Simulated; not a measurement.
A first try at a single point of Ca₂H₃Br, space group P-3m1, using the program through its Python package.

The cells in order, each with its output:

```python
from pathlib import Path

import dft as az
from ase import Atoms
from ase.io.cube import read_cube_data
from ase.units import Bohr
import numpy as np
```

```python
atoms = Atoms(
    ["Ca", "Ca", "H", "H", "H", "Br"],
    scaled_positions=[
        (2 / 3, 1 / 3, 0.185756),
        (1 / 3, 2 / 3, 0.814244),
        (2 / 3, 1 / 3, 0.850476),
        (1 / 3, 2 / 3, 0.149524),
        (0.0, 0.0, 0.0),
        (0.0, 0.0, 0.5),
    ],
    cell=[
        (3.90294, 0.0, 0.0),
        (-1.95147, 3.380045, 0.0),
        (0.0, 0.0, 6.853534),
    ],
    pbc=True,
)
structure = az.Crystal.from_ase(atoms)
```

```python
[site.symbol for site in structure.resolved().sites]
```

    ['Ca', 'Ca', 'H', 'H', 'H', 'Br']

```python
model = (
    structure.calculation()
    .functional("r2scan")
    .pseudopotentials("paw")
    .basis(20 * az.Ha)
    .kpoints(5, 5, 3)
    .occupations("fixed")
    .density_of_states(energy_step=0.05, method="smearing", broadening_width=0.2)
    .density()
    .output_files(volumetric_format=["cube", "npy"])
)
done = model.run()
rep = done.report

rep["n_kpoints"], rep["n_symmetry_ops"], rep["n_pw"]
```

    (12, 12, 2625)

```python
for key in ("converged", "n_iterations", "n_electrons", "n_kpoints", "n_pw", "n_symmetry_ops", "free_energy_ev", "fermi_energy_ev"):
    print(f"{key:18s} {rep[key]}")

dos = done.density_of_states()
energy = np.asarray(dos.energies_ev) - dos.fermi_ev
states, count = np.asarray(dos.spin_summed_g_bin_mean_per_ev), np.asarray(dos.spin_summed_integrated)
g_fermi = float(np.interp(0.0, energy, states))
print(f"g(E_F) = {g_fermi:.3f} states/eV per cell")
for low, high in ((-10, -6), (-6, -3), (-3, 0), (0, 3)):
    print(f"states between {low} and {high} eV: {np.interp(high, energy, count) - np.interp(low, energy, count):.3f}")
```

    converged          True
    n_iterations       7
    n_electrons        30.0
    n_kpoints          12
    n_pw               2625
    n_symmetry_ops     12
    free_energy_ev     -6490.576468379806
    fermi_energy_ev    7.0690474692230145
    g(E_F) = 0.198 states/eV per cell
    states between -10 and -6 eV: 1.503
    states between -6 and -3 eV: 9.036
    states between -3 and 0 eV: 1.430
    states between 0 and 3 eV: 3.333

```python
folder = Path(done.write_results("cubes"))
print("\n".join((folder / "rho.cube").read_text().splitlines()[: 6 + 6]))
values, cube_atoms = read_cube_data(str(folder / "rho.cube"))
print("electrons from the file:", round(values.mean() * cube_atoms.get_volume() / Bohr ** 3, 3))
```

    dft rho
    values in e/bohr^3 (x slowest, z fastest)
        6    0.000000    0.000000    0.000000
       30    0.245850    0.000000    0.000000
       30   -0.122925    0.212912    0.000000
       54    0.000000    0.000000    0.239839
       20   20.000000    3.687744    2.129120    2.405782
       20   20.000000    0.000000    4.258240   10.545520
        1    1.000000    3.687744    2.129120   11.014772
        1    1.000000    0.000000    4.258240    1.936531
        1    1.000000    0.000000    0.000000    0.000000
       35   35.000000    0.000000    0.000000    6.475651
    electrons from the file: 30.0

```python
print("forces (eV/A)")
for site, force in zip(done.lattice.sites, rep["forces_ev_ang"]):
    print(f"  {site.symbol:2s} {force[0]:9.4f} {force[1]:9.4f} {force[2]:9.4f}")
```

    forces (eV/A)
    Traceback (most recent call last):
      File "<cell 7>", line 2, in <module>
        for site, force in zip(done.lattice.sites, rep["forces_ev_ang"]):
                                                   ~~~^^^^^^^^^^^^^^^^^
    KeyError: 'forces_ev_ang'

What is wrong, and how is it mended?

The fault: the script reads a product that it never asked for. The correction:

```diff
--- before
+++ after
@@
     .output_files(volumetric_format=["cube", "npy"])
+    .forces()
 )
```

Run as a notebook:

(earlier cells as before)

```python
model = (
    structure.calculation()
    .functional("r2scan")
    .pseudopotentials("paw")
    .basis(20 * az.Ha)
    .kpoints(5, 5, 3)
    .occupations("fixed")
    .density_of_states(energy_step=0.05, method="smearing", broadening_width=0.2)
    .density()
    .output_files(volumetric_format=["cube", "npy"])
    .forces()
)
done = model.run()
rep = done.report

rep["n_kpoints"], rep["n_symmetry_ops"], rep["n_pw"]
```

    (12, 12, 2625)

```python
for key in ("converged", "n_iterations", "n_electrons", "n_kpoints", "n_pw", "n_symmetry_ops", "free_energy_ev", "fermi_energy_ev"):
    print(f"{key:18s} {rep[key]}")

dos = done.density_of_states()
energy = np.asarray(dos.energies_ev) - dos.fermi_ev
states, count = np.asarray(dos.spin_summed_g_bin_mean_per_ev), np.asarray(dos.spin_summed_integrated)
g_fermi = float(np.interp(0.0, energy, states))
print(f"g(E_F) = {g_fermi:.3f} states/eV per cell")
for low, high in ((-10, -6), (-6, -3), (-3, 0), (0, 3)):
    print(f"states between {low} and {high} eV: {np.interp(high, energy, count) - np.interp(low, energy, count):.3f}")
```

    converged          True
    n_iterations       7
    n_electrons        30.0
    n_kpoints          12
    n_pw               2625
    n_symmetry_ops     12
    free_energy_ev     -6490.57646838003
    fermi_energy_ev    7.06904746920288
    g(E_F) = 0.198 states/eV per cell
    states between -10 and -6 eV: 1.503
    states between -6 and -3 eV: 9.036
    states between -3 and 0 eV: 1.430
    states between 0 and 3 eV: 3.333

```python
folder = Path(done.write_results("cubes"))
print("\n".join((folder / "rho.cube").read_text().splitlines()[: 6 + 6]))
values, cube_atoms = read_cube_data(str(folder / "rho.cube"))
print("electrons from the file:", round(values.mean() * cube_atoms.get_volume() / Bohr ** 3, 3))
```

    dft rho
    values in e/bohr^3 (x slowest, z fastest)
        6    0.000000    0.000000    0.000000
       30    0.245850    0.000000    0.000000
       30   -0.122925    0.212912    0.000000
       54    0.000000    0.000000    0.239839
       20   20.000000    3.687744    2.129120    2.405782
       20   20.000000    0.000000    4.258240   10.545520
        1    1.000000    3.687744    2.129120   11.014772
        1    1.000000    0.000000    4.258240    1.936531
        1    1.000000    0.000000    0.000000    0.000000
       35   35.000000    0.000000    0.000000    6.475651
    electrons from the file: 30.0

```python
print("forces (eV/A)")
for site, force in zip(done.lattice.sites, rep["forces_ev_ang"]):
    print(f"  {site.symbol:2s} {force[0]:9.4f} {force[1]:9.4f} {force[2]:9.4f}")
```

    forces (eV/A)
      Ca   -0.0000   -0.0000   -0.0510
      Ca   -0.0000    0.0000    0.0510
      H     0.0000    0.0000    0.0070
      H    -0.0000   -0.0000   -0.0070
      H     0.0000    0.0000    0.0000
      Br    0.0000    0.0000    0.0000

Absolute energies stand on the zero of these potentials, so only differences at equal settings mean something. A total without «per atom» is that of the cell as typed. Along an axis with an odd division the mesh misses the point at one half; a gap read on a finite mesh is an upper bound on this functional's gap. Semilocal gaps usually lie well under measured ones. Under fixed occupations the level called the Fermi level is the highest filled one on the SCF mesh; off the mesh a filled band can lie a little above it. The zero of the levels is a convention of the potentials, so an absolute Fermi energy is no work function. The crystal has a gap of about 2.34 eV on the mesh; any density of states at or just above the Fermi level is the tail of the broadening. The fields are valence quantities on the plane-wave grid; their values near the nuclei depend on the potentials. The structure comes from a database of computed cells and needn't be a stable or known phase. The computed bands are complete only to about 3.7 eV above the Fermi level; beyond that the density of states is undercounted. Hardware and time: 7 s on 1 thread of Arm Neoverse V1, with other jobs on the host, peak memory 0.63 GiB.
